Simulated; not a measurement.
**The first electron to leave Kr**

Kr stands in [Kr]. From which sub-shell is an electron easiest to take? Each removal is a run of its own. The parent's configuration is the lowest that an earlier search found at this level.

Program: a radial shooting solver on a logarithmic mesh, Libxc functionals. Level of theory: Dirac Kohn-Sham, relativistic LDA (MacDonald-Vosko exchange, VWN5 correlation), spin-unpolarised, spherical densities, finite nucleus. These are calculated values, not measurements, unless marked.

### Step 1. What is computed

| Quantity | Value |
| --- | --- |
| element | krypton (Z = 36) |
| charge | 0 |
| electrons | 36 |
| configuration | [Kr] |
| nuclear rms radius | 4.1884 fm |

A shell typed twice in an input gives the lower j, then the higher j.

### Step 2. The parent, Kr

Settings of this run:

```text
Z 36
configuration [Kr]
relativity Dirac
functional lda_x_rel,vwn5
spin unpolarised
j_filling energy
nucleus finite rms 4.1884 fm
c 137.035999084
```

### Step 3. Remove 4p3/2: [Ar] 3d10 4s2 4p(1/2: 2, 3/2: 3)

Changes since step 2:

```diff
@@ -1,3 +1,3 @@
 Z 36
-configuration [Kr]
+configuration [Ar] 3d10 4s2 4p2 4p3
 relativity Dirac
```

### Step 4. Remove 4p1/2: [Ar] 3d10 4s2 4p(1/2: 1, 3/2: 4)

Changes since step 3:

```diff
@@ -1,3 +1,3 @@
 Z 36
-configuration [Ar] 3d10 4s2 4p2 4p3
+configuration [Ar] 3d10 4s2 4p1 4p4
 relativity Dirac
```

### Step 5. Remove 4s1/2: [Ar] 3d10 4s1 4p6

Changes since step 4:

```diff
@@ -1,3 +1,3 @@
 Z 36
-configuration [Ar] 3d10 4s2 4p1 4p4
+configuration [Ar] 3d10 4s1 4p6
 relativity Dirac
```

### Step 6. Remove 3d5/2: [Ar] 3d(3/2: 4, 5/2: 5) 4s2 4p6

Changes since step 5:

```diff
@@ -1,3 +1,3 @@
 Z 36
-configuration [Ar] 3d10 4s1 4p6
+configuration [Ar] 3d4 3d5 4s2 4p6
 relativity Dirac
```

What does the calculation give? Wanted: for each run, case; final configuration; Δ-SCF; −ε of the level emptied.

As calculated:

```csv
case,final configuration,Δ-SCF (eV),−ε of the level emptied (eV)
remove 4p3/2,"[Ar] 3d10 4s2 4p(1/2: 2, 3/2: 3)",14.199,9.182
remove 4p1/2,"[Ar] 3d10 4s2 4p(1/2: 1, 3/2: 4)",14.932,9.832
remove 4s1/2,[Ar] 3d10 4s1 4p6,28.914,23.167
remove 3d5/2,"[Ar] 3d(3/2: 4, 5/2: 5) 4s2 4p6",93.686,81.207
```

**Reading.** The 4p3/2 electron leaves first, at 14.199 eV; the next cheapest, 4p1/2, costs 14.932 eV. 4p3/2 is also the highest occupied level of the parent. NIST lists 14.000 eV (measured), between the same two configurations. Spin polarisation and multiplet splitting are left out, so open shells lie too high by an amount that depends on their filling.

**Sources of the measured values.**

NIST reports: ionisation energy of Kr 13.9996 eV.

Time and hardware: 5 timed runs behind this took 0.12 to 5 s of wall time each (median 0.13 s), on one thread (processor not recorded).
